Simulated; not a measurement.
# GeH₂+ (doublet): one geometry, many settings at distance Ge1–H2 = 1.552 Å, part 2 of 2

Gaussian basis; the settings change from run to run. Earlier steps stand in the parts before.

## 5. MRCISD+Q(relaxed)(5,5)/cc-pVDZ

Input file in.yaml:

```yaml
crystal:
  periodic: [false, false, false]
  atoms:
    - {symbol: Ge, position_ang: [0.000000, -0.020660, 0.000000]}
    - {symbol: H, position_ang: [0.000000, 0.744460, -1.349862]}
    - {symbol: H, position_ang: [0.000000, 0.744460, 1.349862]}
basis:
  gaussian: {orbitals: cc-pVDZ}
total_charge: 1
magnetization: {spin_polarized: false, initial_magnetization: 1}
correlation: {method: fic_mrcisd_q_relaxed, electrons: valence, active_space: {window: {electrons: 5, orbitals: 5}, states: [{multiplicity: 2, weights: [0.5, 1, 0.5]}, {multiplicity: 4, weights: [1]}]}}
```

Launch:

```console
> dft run in.yaml --threads 1 --pin off --events-out ev --progress --plain --max-ram 2393MiB
```

The log of the run:

```text
Functional definition: HF
  name "HF"
  cite "Fock, Z. Phys. 61, 126 (1930) doi:10.1007/BF01340294"
  parent pbe
  exchange = exact_x
  correlation = 0
705 factors; integrals over basis functions are off by at most 1.1e-7 eV
mean field evaluation 1: about -56494.5151 eV, gradient 6.7e0 eV
mean field evaluation 2: about -56494.5236 eV, gradient 6.7e0 eV
mean field evaluation 4: about -56494.9232 eV, gradient 4.8e-1 eV
mean field evaluation 8: about -56494.9271 eV, gradient 4.5e-4 eV
mean field -56494.92714812 eV, -2076.1502790563 hartree, gradient 1.6e-6 eV, S^2 0.750000; 0 other end points of the search recorded, 0 dependent functions left out
reference -56494.92714812 eV, -2076.1502790563 hartree; 17, 16 occupied and 20, 21 virtual orbitals, 705 factors
state -56495.29189880 eV, -2076.1636833966 hartree
state -56493.45785777 eV, -2076.0962836321 hartree
state -56490.80568616 eV, -2075.9988181230 hartree
contracted CI cycle   1: correlation -0.00000000 eV, -0.0000000000 hartree, residual 1.19e1 eV
contracted CI cycle   2: correlation -2.14484488 eV, -0.0788215956 hartree, residual 2.94e0 eV
contracted CI cycle   3: correlation -2.27012049 eV, -0.0834253894 hartree, residual 7.96e-1 eV
contracted CI cycle   4: correlation -2.28114208 eV, -0.0838304252 hartree, residual 2.73e-1 eV
contracted CI cycle   5: correlation -2.28247164 eV, -0.0838792858 hartree, residual 1.09e-1 eV
contracted CI cycle   6: correlation -2.28269768 eV, -0.0838875924 hartree, residual 4.03e-2 eV
contracted CI cycle   7: correlation -2.28272831 eV, -0.0838887179 hartree, residual 1.63e-2 eV
contracted CI cycle   8: correlation -2.28273341 eV, -0.0838889055 hartree, residual 5.82e-3 eV
contracted CI cycle   9: correlation -2.28273407 eV, -0.0838889299 hartree, residual 2.71e-3 eV
contracted CI cycle  10: correlation -2.28273423 eV, -0.0838889355 hartree, residual 1.08e-3 eV
state -56495.29189880 eV, -2076.1636833966 hartree; corrected -56497.69134082 eV, -2076.2518612646 hartree
contracted CI cycle   1: correlation 0.00000000 eV, 0.0000000000 hartree, residual 1.16e1 eV
contracted CI cycle   2: correlation -2.07912248 eV, -0.0764063419 hartree, residual 2.83e0 eV
contracted CI cycle   3: correlation -2.20069351 eV, -0.0808739947 hartree, residual 8.01e-1 eV
contracted CI cycle   4: correlation -2.21143021 eV, -0.0812685612 hartree, residual 3.00e-1 eV
contracted CI cycle   5: correlation -2.21302429 eV, -0.0813271428 hartree, residual 1.16e-1 eV
contracted CI cycle   6: correlation -2.21327892 eV, -0.0813365000 hartree, residual 4.55e-2 eV
contracted CI cycle   7: correlation -2.21331969 eV, -0.0813379984 hartree, residual 1.72e-2 eV
contracted CI cycle   8: correlation -2.21332550 eV, -0.0813382119 hartree, residual 5.59e-3 eV
contracted CI cycle   9: correlation -2.21332619 eV, -0.0813382373 hartree, residual 2.63e-3 eV
contracted CI cycle  10: correlation -2.21332633 eV, -0.0813382425 hartree, residual 9.45e-4 eV
state -56493.45785777 eV, -2076.0962836321 hartree; corrected -56495.78508885 eV, -2076.1818077966 hartree
contracted CI cycle   1: correlation -0.00000000 eV, -0.0000000000 hartree, residual 1.13e1 eV
contracted CI cycle   2: correlation -2.26295933 eV, -0.0831622215 hartree, residual 2.79e0 eV
contracted CI cycle   3: correlation -2.40395089 eV, -0.0883435657 hartree, residual 8.54e-1 eV
contracted CI cycle   4: correlation -2.41747729 eV, -0.0888406519 hartree, residual 3.44e-1 eV
contracted CI cycle   5: correlation -2.38477230 eV, -0.0876387655 hartree, residual 5.63e0 eV
contracted CI cycle   6: correlation -2.40004377 eV, -0.0881999818 hartree, residual 4.34e0 eV
contracted CI cycle   7: correlation -2.42164959 eV, -0.0889939811 hartree, residual 5.08e-1 eV
contracted CI cycle   8: correlation -2.42179599 eV, -0.0889993611 hartree, residual 6.31e-1 eV
contracted CI cycle   9: correlation -2.41237151 eV, -0.0886530177 hartree, residual 9.88e-1 eV
contracted CI cycle  10: correlation -2.41809012 eV, -0.0888631729 hartree, residual 3.57e-1 eV
contracted CI cycle  11: correlation -2.42344769 eV, -0.0890600598 hartree, residual 9.93e-1 eV
contracted CI cycle  12: correlation -2.30472253 eV, -0.0846969907 hartree, residual 8.43e0 eV
contracted CI cycle  13: correlation -2.41297219 eV, -0.0886750926 hartree, residual 2.22e0 eV
contracted CI cycle  14: correlation -2.42241287 eV, -0.0890220311 hartree, residual 7.41e-1 eV
contracted CI cycle  15: correlation -2.42621266 eV, -0.0891616709 hartree, residual 1.20e0 eV
contracted CI cycle  16: correlation -2.44518819 eV, -0.0898590085 hartree, residual 1.46e0 eV
contracted CI cycle  17: correlation -2.44612324 eV, -0.0898933712 hartree, residual 1.21e0 eV
contracted CI cycle  18: correlation -2.54848497 eV, -0.0936550952 hartree, residual 7.87e0 eV
contracted CI cycle  19: correlation -2.34912944 eV, -0.0863289147 hartree, residual 4.18e0 eV
contracted CI cycle  20: correlation -2.35661001 eV, -0.0866038205 hartree, residual 5.08e0 eV
contracted CI cycle  21: correlation -2.24414671 eV, -0.0824708703 hartree, residual 2.35e0 eV
contracted CI cycle  22: correlation -2.35892770 eV, -0.0866889942 hartree, residual 1.25e0 eV
contracted CI cycle  23: correlation -2.41042080 eV, -0.0885813304 hartree, residual 7.35e-1 eV
contracted CI cycle  24: correlation -2.40913053 eV, -0.0885339138 hartree, residual 7.04e-1 eV
contracted CI cycle  25: correlation -2.41375113 eV, -0.0887037178 hartree, residual 6.59e-1 eV
contracted CI cycle  26: correlation -2.42048959 eV, -0.0889513517 hartree, residual 2.02e-1 eV
contracted CI cycle  27: correlation -2.42106233 eV, -0.0889723998 hartree, residual 1.30e-1 eV
contracted CI cycle  28: correlation -2.42100418 eV, -0.0889702625 hartree, residual 1.41e-1 eV
contracted CI cycle  29: correlation -2.42150308 eV, -0.0889885969 hartree, residual 1.05e-1 eV
contracted CI cycle  30: correlation -2.42174759 eV, -0.0889975822 hartree, residual 4.90e-2 eV
contracted CI cycle  31: correlation -2.42168232 eV, -0.0889951837 hartree, residual 3.45e-1 eV
contracted CI cycle  32: correlation -2.42173020 eV, -0.0889969432 hartree, residual 9.17e-2 eV
contracted CI cycle  33: correlation -2.42180470 eV, -0.0889996811 hartree, residual 2.15e-2 eV
contracted CI cycle  34: correlation -2.42181639 eV, -0.0890001107 hartree, residual 1.20e-2 eV
contracted CI cycle  35: correlation -2.42181293 eV, -0.0889999835 hartree, residual 2.68e-2 eV
contracted CI cycle  36: correlation -2.42181803 eV, -0.0890001710 hartree, residual 1.46e-2 eV
contracted CI cycle  37: correlation -2.42181990 eV, -0.0890002398 hartree, residual 3.27e-3 eV
contracted CI cycle  38: correlation -2.42182010 eV, -0.0890002472 hartree, residual 2.38e-3 eV
contracted CI cycle  39: correlation -2.42182037 eV, -0.0890002569 hartree, residual 3.87e-3 eV
contracted CI cycle  40: correlation -2.42182016 eV, -0.0890002493 hartree, residual 1.09e-3 eV
state -56490.80568616 eV, -2075.9988181230 hartree; corrected -56493.40216833 eV, -2076.0942370827 hartree
state -56491.09966468 eV, -2076.0096216342 hartree
contracted CI cycle   1: correlation -0.00000000 eV, -0.0000000000 hartree, residual 1.08e1 eV
contracted CI cycle   2: correlation -1.97014355 eV, -0.0724014401 hartree, residual 2.49e0 eV
contracted CI cycle   3: correlation -2.07395327 eV, -0.0762163768 hartree, residual 6.57e-1 eV
contracted CI cycle   4: correlation -2.08266631 eV, -0.0765365752 hartree, residual 2.25e-1 eV
contracted CI cycle   5: correlation -2.08380453 eV, -0.0765784041 hartree, residual 9.11e-2 eV
contracted CI cycle   6: correlation -2.08396996 eV, -0.0765844836 hartree, residual 3.17e-2 eV
contracted CI cycle   7: correlation -2.08399514 eV, -0.0765854087 hartree, residual 1.52e-2 eV
contracted CI cycle   8: correlation -2.08400025 eV, -0.0765855965 hartree, residual 5.69e-3 eV
contracted CI cycle   9: correlation -2.08400097 eV, -0.0765856231 hartree, residual 2.04e-3 eV
contracted CI cycle  10: correlation -2.08400105 eV, -0.0765856262 hartree, residual 6.69e-4 eV
state -56491.09966468 eV, -2076.0096216342 hartree; corrected -56493.29780863 eV, -2076.0904019345 hartree
Total energy: -56494.87655068 eV, -2076.1484196349 hartree
```

Run time: 21 s. Hardware: 1 thread of AMD EPYC, shared host.

From the report: 48 determinants; active occupations (of the averaged states) 1.97, 1.48, 0.83, 0.68, 0.03.

## 6. CCSDT(Q) on ROHF/def2-TZVP

Input file in.yaml:

```yaml
crystal:
  periodic: [false, false, false]
  atoms:
    - {symbol: Ge, position_ang: [0.000000, -0.020660, 0.000000]}
    - {symbol: H, position_ang: [0.000000, 0.744460, -1.349862]}
    - {symbol: H, position_ang: [0.000000, 0.744460, 1.349862]}
basis:
  gaussian: {orbitals: def2-TZVP}
total_charge: 1
magnetization: {spin_polarized: false, initial_magnetization: 1}
correlation: {method: ccsdt_q, electrons: outside_noble_gas}
```

Launched as before.

The log of the run:

```text
Functional definition: HF
  name "HF"
  cite "Fock, Z. Phys. 61, 126 (1930) doi:10.1007/BF01340294"
  parent pbe
  exchange = exact_x
  correlation = 0
739 factors; integrals over basis functions are off by at most 2.2e-7 eV
mean field evaluation 1: about -56495.3484 eV, gradient 8.1e0 eV
mean field evaluation 2: about -56495.3487 eV, gradient 8.1e0 eV
mean field evaluation 4: about -56495.7925 eV, gradient 1.2e0 eV
mean field evaluation 8: about -56495.8018 eV, gradient 1.1e-4 eV
mean field evaluation 16: about -56495.8011 eV, gradient 3.3e-1 eV
mean field evaluation 32: about -56493.5338 eV, gradient 3.6e-1 eV
mean field -56495.80180670 eV, -2076.1824221665 hartree, gradient 4.6e-6 eV, S^2 0.750000; 1 other end points of the search recorded, 0 dependent functions left out
determinant -56495.80180670 eV, -2076.1824221665 hartree, with singles and doubles -56498.31324194 eV, -2076.2747157090 hartree
determinant -56493.53396566 eV, -2076.0990805455 hartree, with singles and doubles -56496.41829151 eV, -2076.2050775652 hartree
14 core orbitals not correlated: weight in the atoms' cores, before any rotation towards them, 1.000 or more for the frozen orbitals, at most 0.000 for the correlated occupied ones
reference -56495.80180670 eV, -2076.1824221665 hartree; 3, 2 occupied and 43, 44 virtual orbitals, 739 factors
second order -1.88998433 eV of doubles, -0.03110412 eV of singles
cycle   1  -2.29460295 eV  change   -3.7e-1 eV  update   5.3e-2
cycle   2  -2.51800464 eV  change   -2.2e-1 eV  update   2.5e-2
cycle   3  -2.52896540 eV  change   -1.1e-2 eV  update   8.1e-3
cycle   4  -2.53449767 eV  change   -5.5e-3 eV  update   3.6e-3
cycle   5  -2.53405262 eV  change    4.5e-4 eV  update   1.1e-3
cycle   6  -2.53383047 eV  change    2.2e-4 eV  update   3.7e-4
cycle   7  -2.53402421 eV  change   -1.9e-4 eV  update   1.4e-4
cycle   8  -2.53404893 eV  change   -2.5e-5 eV  update   5.1e-5
cycle   9  -2.53401746 eV  change    3.1e-5 eV  update   1.9e-5
cycle  10  -2.53402251 eV  change   -5.1e-6 eV  update   6.6e-6
cycle  11  -2.53402318 eV  change   -6.7e-7 eV  update   2.3e-6
cycle  12  -2.53402296 eV  change    2.3e-7 eV  update   8.1e-7
cycle  13  -2.53402219 eV  change    7.7e-7 eV  update   3.2e-7
cycle  14  -2.53402210 eV  change    9.2e-8 eV  update   1.2e-7
perturbative correction -0.00074069 eV, -0.0000272197 hartree
Total energy: -56498.33656949 eV, -2076.2755729808 hartree
```

It took 41 s on 1 thread of AMD EPYC, shared host; peak memory 0.28 GiB.

From the report: correlation -2.5348 eV; T1 0.022; largest double amplitude 0.06.

## 7. All runs side by side

 † marks a result that the program doubts.

```tsv
level	correlated	functions	energy (eV)	time
MRCISD+Q(5,3)/def2-SVP (excited root 1 of an average)	outside noble gas	42	-56486.6666	3.4 s
MRCISD+Q(relaxed)(1,6)/6-31G (excited root 1 of an average) †	valence	33	-56489.7968	6.5 s
CCSDT on ROHF/cc-pVDZ	valence	37	-56497.6691	18 s
MRCISD+Q(relaxed)(5,5)/cc-pVDZ (mean of several states)	valence	37	-56494.8766	21 s
CCSDT(Q) on ROHF/def2-TZVP	outside noble gas	60	-56498.3366	41 s
```

## 8. What came out

The summary covers parts 1 to 2.

| quantity | value |
| --- | --- |
| runs | 5 |
| quickest | MRCISD+Q(5,3)/def2-SVP (excited root 1 of an average), 3.4 s |
| slowest | CCSDT(Q) on ROHF/def2-TZVP, 41 s |

Total energies in different bases, with other cores or another treatment of relativity can't be set against each other. CCSDT(Q) on ROHF/def2-TZVP took 12 times as long as MRCISD+Q(5,3)/def2-SVP (excited root 1 of an average); the jobs differ in more than the method.
